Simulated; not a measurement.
# ZnSiP2: one candidate structure, part 2 of 2

Aim: relax ZnSiP2 from this start, structure listed in a database for this formula (I-42d, No. 122), and see where it ends.

DFT PBE, scalar-relativistic, plane waves, PAW. Earlier steps stand in the parts before.

### 3 Relaxing cell and atoms

Contents of input.yaml:

```yaml
crystal:
  lattice:
    - [-2.6867032364, 2.6867032364, 5.2300306318]
    - [2.6867032364, -2.6867032364, 5.2300306318]
    - [2.6867032364, 2.6867032364, -5.2300306318]
  atoms:
    - { symbol: Zn, position: [0.0, 0.0, 0.0] }
    - { symbol: Zn, position: [0.75, 0.25, 0.5] }
    - { symbol: Si, position: [0.5, 0.5, 0.0] }
    - { symbol: Si, position: [0.25, 0.75, 0.5] }
    - { symbol: P, position: [0.375, 0.3923012, 0.5173012] }
    - { symbol: P, position: [0.875, 0.8576988, 0.4826988] }
    - { symbol: P, position: [0.6076988, 0.125, 0.9826988] }
    - { symbol: P, position: [0.1423012, 0.625, 0.0173012] }
basis:
  ecutwfc: 420
kpoints:
  mp_grid: { grid: [8, 8, 8] }
hamiltonian:
  xc: pbe
scf:
  occupations: { method: gaussian, width: 0.02 }
output:
  forces: true
  stress: true
  eigenvalues: true
relax:
  adjacent_minimum: "off"
  f_tol: 0.01
  max_steps: 80
  cell: { stress_tol: 0.05 }
```

Command:

```
dft run input.yaml --threads 1 --pin off --max-ram 2560MiB --backend cpu --events-out ev --progress --plain --runs-dir out
```

The program printed:

```text
Warning: RAYON_NUM_THREADS=1 ignored (pool sized by the plan → 1); use --threads N
Engine: dft, aarch64-unknown-linux-gnu
Pseudopotentials: kind: paw
Pseudopotential: Zn, paw, valence charge 12, recommended cutoff 420 eV (normal), Zn.paw
Pseudopotential: Si, paw, valence charge 4, recommended cutoff 420 eV (normal), Si.paw
Pseudopotential: P, paw, valence charge 5, recommended cutoff 420 eV (normal), P.paw
Functional definition: PBE
  parameter kappa = 0.804
  parameter beta = 0.06672455060314922
  exchange = pbe_x(kappa = kappa, mu = beta*pi^2/3)
  correlation = pbe_c(beta = beta)
Crystal: 8 atoms, lattice volume = 151.009 Å³
Basis set: ecut = 420 eV, 2921 PW (Γ), exchange–correlation on 90×90×90 points (8 copies of the dense FFT grid, shifted against one another)
Bands: 34, of which v1, the nominal top of the filled ones, is band 26 counted from 1 (25 counted from 0)
Symmetry: 8 space group operations
Space group: I-42d (ITA 122), of the structure as read, at distance tolerance 5.3e-5 Å
k-points: 59 of 512 (time reversal used)
Non-local potential: Zn, projectors of the file, l = 0: 2, l = 1: 2, l = 2: 3, l = 3: 1
Non-local potential: Si, projectors of the file, l = 0: 2, l = 1: 2, l = 2: 2
Non-local potential: P, projectors of the file, l = 0: 2, l = 1: 2, l = 2: 2
PAW form: soft (Blöchl's): semilocal exchange-correlation on the pseudo side does not see the compensation charge
PAW one-centre angular grid: Zn, 590 points (default); XC on 64 Gauss nodes
PAW one-centre angular grid: Si, 110 points (default); XC on 64 Gauss nodes
PAW one-centre angular grid: P, 110 points (default); XC on 64 Gauss nodes
Initial density: superposition of atomic densities (neutral atoms: chi_scale 0, normalization atom), corrected by the library's trained network
Initial wavefunctions: pseudopotential atomic-orbital guess
Functional: x = pbe(κ = 0.804, μ = 0.2195149727645171), c = pbe(β = 0.06672455060314922)
SCF iter   1: F=—  HF=-10935.048218 eV  |F-HF|=—  |Δ(HF+E_count)|=         —  Δρ=1.02e-3  dr2=9.98e-4  ethr=1.77e-3  ⟨swp⟩=9.6  Hψ=11660  notcnv=0
preconditioner: auto → Resta (q_TF=auto, 2.284 Å⁻¹)  ε∞=6.4  [insulator: Δε(μ)=1.313 eV  Ē_g=9.343 eV  σ=0.020 eV  W_gap=1.00  n_scr=30 (ndim 8)  ℏωp=21.8 eV  f_vac=0.000  D(μ)=0.00/eV (n_scr^D=0)  ε∞_Penn≈6.4]
SCF iter   2: F=—  HF=-10935.046204 eV  |F-HF|=—  |Δ(HF+E_count)|=   2.01e-3  Δρ=5.95e-4  dr2=3.29e-4  ethr=1.92e-6  ⟨swp⟩=3.0  Hψ=4791  notcnv=0  defer=165
SCF iter   3: F=—  HF=-10935.046315 eV  |F-HF|=—  |Δ(HF+E_count)|=   1.11e-4  Δρ=1.36e-4  dr2=3.56e-5  ethr=6.33e-7  ⟨swp⟩=2.0  Hψ=3374  notcnv=0  defer=165
SCF iter   4: F=—  HF=-10935.046341 eV  |F-HF|=—  |Δ(HF+E_count)|=   2.61e-5  Δρ=6.43e-5  dr2=7.82e-6  ethr=6.85e-8  ⟨swp⟩=2.0  Hψ=3022  notcnv=0  defer=165
SCF iter   5: F=—  HF=-10935.046342 eV  |F-HF|=—  |Δ(HF+E_count)|=   4.61e-7  Δρ=5.74e-5  dr2=4.33e-6  ethr=1.50e-8  ⟨swp⟩=2.1  Hψ=3223  notcnv=0  defer=165
SCF iter   6: F=—  HF=-10935.046341 eV  |F-HF|=—  |Δ(HF+E_count)|=   4.64e-7  Δρ=9.54e-6  dr2=1.54e-7  ethr=8.33e-9  ⟨swp⟩=2.0  Hψ=3220  notcnv=0  defer=165
SCF iter   7: F=-10935.046342 eV  HF=-10935.046342 eV  |F-HF|=9.24e-9  |Δ(HF+E_count)|=   1.19e-7  Δρ=2.16e-6  dr2=7.76e-9  ethr=1.92e-10  ⟨swp⟩=11.3  Hψ=10152  notcnv=0
SCF 1 converged in 7 iterations: F = -10935.046342 eV  dr2 = 7.76e-9
relax step   1: F+E_penalty+E_count = -10935.04634162 eV  Δ(F+E_penalty+E_count) = +0.000e0 eV  max|allowed force component| = 5.418e-2 eV/Å  Δτ_max = 0.0000 Å  P = +2.204 GPa  Ω = 151.009 Å³  (7 SCF iters, dr2 threshold 1.00e-7 eV, accepted)
Crystal: 8 atoms, lattice volume = 153.409 Å³
Basis set: ecut = 420 eV, 2977 PW (Γ), exchange–correlation on 90×90×90 points (8 copies of the dense FFT grid, shifted against one another)
Initial density: handed on by an earlier stage of this run
Initial wavefunctions: those handed on with the density
iter 1 solved again at ethr=5.11e-6 eV; its pass at ethr=3.10e-3 eV (dr2=2.66e-3 eV) is discarded
SCF iter   1: F=—  HF=-10935.068313 eV  |F-HF|=—  |Δ(HF+E_count)|=         —  Δρ=1.24e-3  dr2=2.65e-3  ethr=5.11e-6  ⟨swp⟩=2.8  Hψ=11084  notcnv=0
preconditioner: auto → Resta (q_TF=auto, 2.278 Å⁻¹)  ε∞=6.4  [insulator: Δε(μ)=1.340 eV  Ē_g=9.289 eV  σ=0.020 eV  W_gap=1.00  n_scr=30 (ndim 8)  ℏωp=21.6 eV  f_vac=0.000  D(μ)=0.00/eV (n_scr^D=0)  ε∞_Penn≈6.4]
SCF iter   2: F=—  HF=-10935.067730 eV  |F-HF|=—  |Δ(HF+E_count)|=   5.83e-4  Δρ=5.27e-4  dr2=5.94e-4  ethr=5.10e-6  ⟨swp⟩=2.9  Hψ=3714  notcnv=0
SCF iter   3: F=—  HF=-10935.067648 eV  |F-HF|=—  |Δ(HF+E_count)|=   8.25e-5  Δρ=4.48e-4  dr2=2.44e-4  ethr=1.14e-6  ⟨swp⟩=2.9  Hψ=4144  notcnv=0
SCF iter   4: F=—  HF=-10935.067592 eV  |F-HF|=—  |Δ(HF+E_count)|=   5.55e-5  Δρ=9.67e-5  dr2=2.25e-5  ethr=4.70e-7  ⟨swp⟩=2.0  Hψ=3264  notcnv=0
SCF iter   5: F=-10935.067604 eV  HF=-10935.067603 eV  |F-HF|=9.70e-7  |Δ(HF+E_count)|=   1.10e-5  Δρ=1.95e-5  dr2=6.12e-7  ethr=1.54e-9  ⟨swp⟩=6.1  Hψ=11546  notcnv=0
SCF 2 converged in 5 iterations: F = -10935.067604 eV  dr2 = 6.12e-7
relax step   2: F+E_penalty+E_count = -10935.06760430 eV  Δ(F+E_penalty+E_count) = -2.126e-2 eV  max|allowed force component| = 1.194e-2 eV/Å  Δτ_max = 0.0006 Å  P = +0.738 GPa  Ω = 153.409 Å³  energy of the carried Pulay correction = -6.952e-4 eV  (5 SCF iters, dr2 threshold 8.00e-7 eV, accepted)
Crystal: 8 atoms, lattice volume = 154.655 Å³
Basis set: ecut = 420 eV, 3001 PW (Γ), exchange–correlation on 90×90×90 points (8 copies of the dense FFT grid, shifted against one another)
iter 1 solved again at ethr=1.25e-6 eV; its pass at ethr=3.10e-3 eV (dr2=6.52e-4 eV) is discarded
SCF iter   1: F=—  HF=-10935.070400 eV  |F-HF|=—  |Δ(HF+E_count)|=         —  Δρ=6.34e-4  dr2=6.47e-4  ethr=1.25e-6  ⟨swp⟩=3.1  Hψ=10918  notcnv=0
preconditioner: auto → Resta (q_TF=auto, 2.275 Å⁻¹)  ε∞=6.4  [insulator: Δε(μ)=1.353 eV  Ē_g=9.247 eV  σ=0.020 eV  W_gap=1.00  n_scr=30 (ndim 8)  ℏωp=21.5 eV  f_vac=0.000  D(μ)=0.00/eV (n_scr^D=0)  ε∞_Penn≈6.4]
SCF iter   2: F=—  HF=-10935.070267 eV  |F-HF|=—  |Δ(HF+E_count)|=   1.33e-4  Δρ=2.67e-4  dr2=1.55e-4  ethr=1.24e-6  ⟨swp⟩=2.7  Hψ=3395  notcnv=0
SCF iter   3: F=—  HF=-10935.070246 eV  |F-HF|=—  |Δ(HF+E_count)|=   2.09e-5  Δρ=2.31e-4  dr2=6.43e-5  ethr=2.97e-7  ⟨swp⟩=2.8  Hψ=4095  notcnv=0
SCF iter   4: F=—  HF=-10935.070235 eV  |F-HF|=—  |Δ(HF+E_count)|=   1.12e-5  Δρ=5.02e-5  dr2=5.94e-6  ethr=1.24e-7  ⟨swp⟩=2.0  Hψ=3261  notcnv=0
SCF iter   5: F=-10935.070238 eV  HF=-10935.070238 eV  |F-HF|=2.64e-7  |Δ(HF+E_count)|=   3.51e-6  Δρ=1.00e-5  dr2=1.71e-7  ethr=1.54e-9  ⟨swp⟩=5.2  Hψ=10649  notcnv=0
SCF 3 converged in 5 iterations: F = -10935.070238 eV  dr2 = 1.71e-7
relax step   3: F+E_penalty+E_count = -10935.07023836 eV  Δ(F+E_penalty+E_count) = -2.634e-3 eV  max|allowed force component| = 2.754e-3 eV/Å  Δτ_max = 0.0003 Å  P = +0.031 GPa  Ω = 154.655 Å³  energy of the carried Pulay correction = -1.052e-3 eV  (5 SCF iters, dr2 threshold 8.00e-7 eV, accepted)
Initial wavefunctions: pseudopotential atomic-orbital guess (no wavefunctions were taken with the density)
iter 1 solved again at ethr=1.08e-7 eV; its pass at ethr=3.10e-3 eV (dr2=5.62e-5 eV) is discarded
SCF iter   1: F=—  HF=-10935.069948 eV  |F-HF|=—  |Δ(HF+E_count)|=         —  Δρ=2.30e-4  dr2=2.07e-6  ethr=1.08e-7  ⟨swp⟩=4.1  Hψ=18216  notcnv=0
preconditioner: auto → Resta (q_TF=auto, 2.275 Å⁻¹)  ε∞=6.4  [insulator: Δε(μ)=1.355 eV  Ē_g=9.241 eV  σ=0.020 eV  W_gap=1.00  n_scr=30 (ndim 8)  ℏωp=21.5 eV  f_vac=0.000  D(μ)=0.00/eV (n_scr^D=0)  ε∞_Penn≈6.4]
SCF iter   2: F=—  HF=-10935.071000 eV  |F-HF|=—  |Δ(HF+E_count)|=   1.05e-3  Δρ=1.21e-4  dr2=1.42e-6  ethr=3.98e-9  ⟨swp⟩=2.0  Hψ=3368  notcnv=0
SCF iter   3: F=—  HF=-10935.071315 eV  |F-HF|=—  |Δ(HF+E_count)|=   3.15e-4  Δρ=3.55e-5  dr2=1.32e-7  ethr=2.73e-9  ⟨swp⟩=2.1  Hψ=3202  notcnv=0
SCF iter   4: F=—  HF=-10935.071345 eV  |F-HF|=—  |Δ(HF+E_count)|=   3.00e-5  Δρ=3.13e-6  dr2=8.38e-9  ethr=2.55e-10  ⟨swp⟩=2.0  Hψ=3301  notcnv=0
SCF iter   5: F=—  HF=-10935.071345 eV  |F-HF|=—  |Δ(HF+E_count)|=   1.40e-7  Δρ=1.30e-6  dr2=3.11e-9  ethr=1.61e-11  ⟨swp⟩=2.0  Hψ=3492  notcnv=0
SCF iter   6: F=—  HF=-10935.071345 eV  |F-HF|=—  |Δ(HF+E_count)|=   8.35e-9  Δρ=4.16e-7  dr2=2.64e-10  ethr=5.98e-12  ⟨swp⟩=2.0  Hψ=3522  notcnv=0
SCF iter   7: F=-10935.071345 eV  HF=-10935.071345 eV  |F-HF|=4.91e-11  |Δ(HF+E_count)|=   2.16e-9  Δρ=1.17e-7  dr2=1.69e-11  ethr=1.00e-12  ⟨swp⟩=6.0  Hψ=8757  notcnv=0
SCF 4 converged in 7 iterations: F = -10935.071345 eV  dr2 = 1.69e-11
relax step   4: F+E_penalty+E_count = -10935.07134525 eV  Δ(F+E_penalty+E_count) = -1.107e-3 eV  max|allowed force component| = 2.675e-3 eV/Å  Δτ_max = 0.0000 Å  P = +0.037 GPa  Ω = 154.655 Å³  stress off target by 4.00e-2 GPa  SCF on the basis re-selected at this cell (its energy is not comparable with the rows above)  (7 SCF iters)
basis re-selected at this cell: Δ(F+E_penalty+E_count) = -1.107e-3 eV, ΔP = +0.006 GPa vs the last step (what re-selecting the basis moved, of the pressure what is left beyond the Pulay correction that the steps carried, after the strain that the cell walked since its last selection, with what the two solves' SCF thresholds leave and, on support functions, any second-order correction that the steps lacked; it is no measure of the basis error at this ecutwfc). This SCF's stress stands 4.00e-2 GPa from its target on what of the cell is left free (relax.cell.stress_tol is 5.00e-2 GPa) and its largest allowed force component is 2.68e-3 eV/Å (relax.f_tol is 1.00e-2 eV/Å): within both
SCF converged after 7 iterations
Free energy (F): -10935.071345 eV
Harris-Foulkes:  -10935.071345 eV  (|F-HF|=4.91e-11)
Internal energy: -10935.071345 eV  (E = F + TS)
E sigma→0 (E₀):  -10935.071345 eV
Fermi energy:    7.278317 eV
--- Per-component energies (eV) ---
  E_band       = 44.204666
  E_kinetic    = 625.469058
  E_local      = -4516.223504  (includes V_loc(G=0)·N_el)
  E_nonlocal   = 1407.942554
  E_hartree    = 1894.417287
  E_xc         = -632.751793
  E_vxc        = -443.043282  (∫ρ·V_xc dr)
  E_paw        = -6952.700987  (= ΣΔE_a)
  E_vpaw       = -818.773970  (= ΣTr[D̂ρ^β])
  E_aug_tail   = -0.000703  (compensation charges beyond the density's cutoff)
  E_ewald      = -2761.223257
  E_smearing   = -0.000000  (= −TS)
  E_closure    = -0.000000  (closes the sum)
  Σ components = -10935.071345   (vs F -10935.071345, Δ=0.00e0)
--- Forces (eV/Å), atoms counted from 1 ---
  atom   1  Zn     0.00000000     0.00000000     0.00000000
  atom   2  Zn    -0.00000000    -0.00000000    -0.00000000
  atom   3  Si    -0.00000000    -0.00000000    -0.00000000
  atom   4  Si     0.00000000     0.00000000    -0.00000000
  atom   5  P      0.00267521     0.00000000     0.00000000
  atom   6  P     -0.00267521     0.00000000     0.00000000
  atom   7  P     -0.00000000    -0.00267521     0.00000000
  atom   8  P      0.00000000     0.00267521    -0.00000000
  max |Σ_I F_I| component: 5.20e-17 eV/Å
--- Stress (GPa, compression-positive) ---
        0.035673       0.000000       0.000000
        0.000000       0.035673      -0.000000
        0.000000      -0.000000       0.040026
  P = ⅓ Tr σ = 0.0371 GPa (0.371 kbar)
--- Band table (eV; the first three rows and the last of 59) ---
  k-point 0: bands = ["-6.2984", "-3.4364", "-3.4311", "-3.4311", "-1.9106", "-0.1003", "-0.0468", "-0.0468", "-0.0312", "0.0851", "0.1070", "0.1089", "0.2189", "0.2270", "0.2270", "0.4173", "1.9394", "2.3409", "2.3409", "2.6510", "3.1663", "4.3217", "4.3217", "6.4708", "6.4708", "6.6008", "7.9559", "8.5109", "9.0208", "9.8831", "9.8831", "10.0698", "11.3946", "11.3946"]
  k-point 1: bands = ["-6.1914", "-3.6579", "-3.5475", "-3.4416", "-1.7128", "-0.1711", "-0.0895", "-0.0492", "-0.0129", "0.0507", "0.0683", "0.1351", "0.1690", "0.2371", "0.2638", "0.5206", "1.8539", "2.4141", "2.4142", "2.9764", "3.1878", "4.2097", "4.5134", "5.5831", "6.2218", "6.4276", "8.2594", "9.2894", "9.3799", "9.8813", "10.1394", "10.5632", "10.8752", "11.0277"]
  k-point 2: bands = ["-5.8864", "-4.0878", "-3.7813", "-3.5117", "-1.3156", "-0.3160", "-0.0827", "-0.0522", "0.0112", "0.0253", "0.0287", "0.1196", "0.1547", "0.2222", "0.2842", "0.4278", "1.5958", "2.2298", "3.1074", "3.3778", "3.6574", "4.1103", "4.6656", "5.0860", "5.4969", "6.2984", "8.6498", "9.4223", "9.6852", "10.4068", "10.5658", "10.6464", "11.3048", "11.3305"]
  k-point 58: bands = ["-5.3340", "-5.3340", "-3.4744", "-3.4744", "-0.6596", "-0.6596", "-0.0487", "-0.0487", "0.0017", "0.0017", "0.0764", "0.0764", "0.1498", "0.1498", "0.3994", "0.3994", "2.8095", "2.8095", "3.0307", "3.0307", "4.4533", "4.4533", "4.7532", "4.7532", "5.5203", "5.5203", "8.1606", "8.1606", "8.3338", "8.3338", "9.1795", "9.1795", "10.4338", "10.4338"]
--- Relaxed structure (3 steps of the walk, 3 accepted, 1 SCFs on fresh bases) ---
  F+E_penalty+E_count = -10935.07134525 eV   max|allowed force component| = 2.675e-3 eV/Å   (the final SCF, on the basis selected at the relaxed cell)
  cell:  # Å, volume = 154.6551 Å³
    - [-2.7089149202950797, 2.7089149202950797, 5.268822773090394]
    - [2.7089149202950797, -2.7089149202950797, 5.268822773090394]
    - [2.7089149202950797, 2.7089149202950797, -5.268822773090394]
  atoms:
    - { symbol: Zn, position: [3.150969613203379e-34, -1.2610740714173122e-21, -1.2610740714169821e-21] }
    - { symbol: Zn, position: [0.7500000000000001, 0.24999999999999997, 0.5000000000000001] }
    - { symbol: Si, position: [0.5, 0.5, -1.2610740714164698e-21] }
    - { symbol: Si, position: [0.24999999999999997, 0.7500000000000001, 0.5000000000000001] }
    - { symbol: P, position: [0.37500000000000006, 0.3922484425111975, 0.5172484425111976] }
    - { symbol: P, position: [0.8750000000000001, 0.8577515574888026, 0.4827515574888025] }
    - { symbol: P, position: [0.6077515574888026, 0.12499999999999992, 0.9827515574888026] }
    - { symbol: P, position: [0.1422484425111974, 0.625, 0.017248442511197393] }
```

Wall time 2.3 min (1 thread of Arm Neoverse V2, shared host); peak memory 0.55 GiB.

Step by step:

```csv
step,E - E(step 1) (eV/cell),largest force component (eV/Å),pressure (GPa),volume (Å³)
1,0.0000,0.0542,2.20,151.01
2,-0.0213,0.0119,0.74,153.41
3,-0.0239,0.0028,0.03,154.66
4,-0.0250,0.0027,0.04,154.66
```

Step 1 is the start. Step 4 repeats the geometry before it on a plane-wave basis chosen anew for that cell, so its energy need not be comparable with the rows above.

Lengths and angles in the start's conventional setting:

|  | before | after | change |
| --- | --- | --- | --- |
| a (Å) | 5.373 | 5.418 | +0.8 % |
| b (Å) | 5.373 | 5.418 | +0.8 % |
| c (Å) | 10.460 | 10.538 | +0.7 % |
| volume (Å³/atom) | 18.88 | 19.33 | +2.4 % |
| shortest distance (Å) | 2.253 | 2.272 | +0.8 % |
| space group (0.01 Å) | I-42d | I-42d | same |

The run keeps the 8 symmetry operations of the start, so it could not have lowered the symmetry.

### 4 Variant: xc lda, ecutwfc left out

Contents of input.yaml:

```yaml
crystal:
  lattice:
    - [-2.7089149203, 2.7089149203, 5.2688227731]
    - [2.7089149203, -2.7089149203, 5.2688227731]
    - [2.7089149203, 2.7089149203, -5.2688227731]
  atoms:
    - { symbol: Zn, position: [0.0, 0.0, 0.0] }
    - { symbol: Zn, position: [0.75, 0.25, 0.5] }
    - { symbol: Si, position: [0.5, 0.5, 0.0] }
    - { symbol: Si, position: [0.25, 0.75, 0.5] }
    - { symbol: P, position: [0.375, 0.3922484425, 0.5172484425] }
    - { symbol: P, position: [0.875, 0.8577515575, 0.4827515575] }
    - { symbol: P, position: [0.6077515575, 0.125, 0.9827515575] }
    - { symbol: P, position: [0.1422484425, 0.625, 0.0172484425] }
kpoints:
  mp_grid: { grid: [8, 8, 8] }
hamiltonian:
  xc: lda
scf:
  occupations: { method: gaussian, width: 0.02 }
output:
  forces: true
  eigenvalues: true
  stress: true
```

Command:

```
dft run input.yaml --threads 1 --pin off --max-ram 2560MiB --backend cpu --events-out ev --progress --plain --runs-dir out
```

The program printed, cut to the lines that bear on the results:

```text
Warning: RAYON_NUM_THREADS=1 ignored (pool sized by the plan → 1); use --threads N
[...]
[... 4 set-up lines as earlier in the session ...]
Functional definition: SPW92
[...]
Crystal: 8 atoms, lattice volume = 154.655 Å³
Basis set: ecut = 420 eV, 3001 PW (Γ)
Bands: 34, of which v1, the nominal top of the filled ones, is band 26 counted from 1 (25 counted from 0)
[... 1 set-up line as earlier in the session ...]
Space group: I-42d (ITA 122), of the structure as read, at distance tolerance 5.4e-5 Å
k-points: 59 of 512 (time reversal used)
[...]
SCF iter   7: F=-10616.137674 eV  HF=-10616.137674 eV  |F-HF|=1.60e-8  |Δ(HF+E_count)|=   7.10e-8  Δρ=3.92e-6  dr2=2.72e-8  ethr=1.92e-10  ⟨swp⟩=11.3  Hψ=9983  notcnv=0
[...]
SCF converged after 7 iterations
Free energy (F): -10616.137674 eV
[...]
E sigma→0 (E₀):  -10616.137674 eV
Fermi energy:    6.987275 eV
[...]
--- Forces (eV/Å), atoms counted from 1 ---
  atom   1  Zn    -0.00000000     0.00000000    -0.00000000
  atom   2  Zn     0.00000000    -0.00000000    -0.00000000
  atom   3  Si    -0.00000000     0.00000000     0.00000000
  atom   4  Si    -0.00000000     0.00000000     0.00000000
  atom   5  P     -0.15983282     0.00000000    -0.00000000
  atom   6  P      0.15983282     0.00000000    -0.00000000
  atom   7  P      0.00000000     0.15983282    -0.00000000
  atom   8  P      0.00000000    -0.15983282     0.00000000
[...]
--- Stress (GPa, compression-positive) ---
       -4.865316       0.000000       0.000000
        0.000000      -4.865316      -0.000000
        0.000000      -0.000000      -4.595185
  P = ⅓ Tr σ = -4.7753 GPa (-47.753 kbar)
--- Band table (eV; the first three rows and the last of 59) ---
[...]
```

Wall time 30 s (1 thread of Arm Neoverse V2, shared host); peak memory 0.49 GiB.

```
    run     ending   energy change  pressure (GPa)  gap (eV)  force (eV/Å)  cycles     time
 step 3  converged               -             0.0      1.36          0.00       -  2.3 min
variant  converged  not comparable            -4.8      1.23          0.16       7     30 s
```

After a change of functional the difference of the totals has no physical meaning; the pressure goes from 0.0 to -4.8 GPa, the gap on the mesh goes from 1.36 to 1.23 eV and the largest force goes from 0.00 to 0.16 eV/Å. At this fixed cell a lower pressure means that this functional prefers a smaller volume than the reference.

### 5 Results

The summary covers parts 1 to 2. Changes of volume or cell count from the first structure of part 1.

Formation energies count from the elements, computed with the same settings in runs not shown here.

| quantity | value |
| --- | --- |
| cell (conventional) | a = 5.418 Å, b = 5.418 Å, c = 10.538 Å, α = 90.00°, β = 90.00°, γ = 90.00° |
| space group | I-42d (No. 122) |
| volume | 19.33 Å³/atom |
| gap on the mesh | 1.36 eV |
| formation energy from the elements | -0.337 eV/atom |

The space group stayed I-42d, and from the first guess the volume went from 18.88 to 19.33 Å³/atom. With -0.34 eV/atom it lies under the elements, which doesn't yet make it stable against other compounds of them.

These are semilocal Kohn-Sham gaps, which aren't the measured quantity. Such gaps usually fall short of the measured ones.
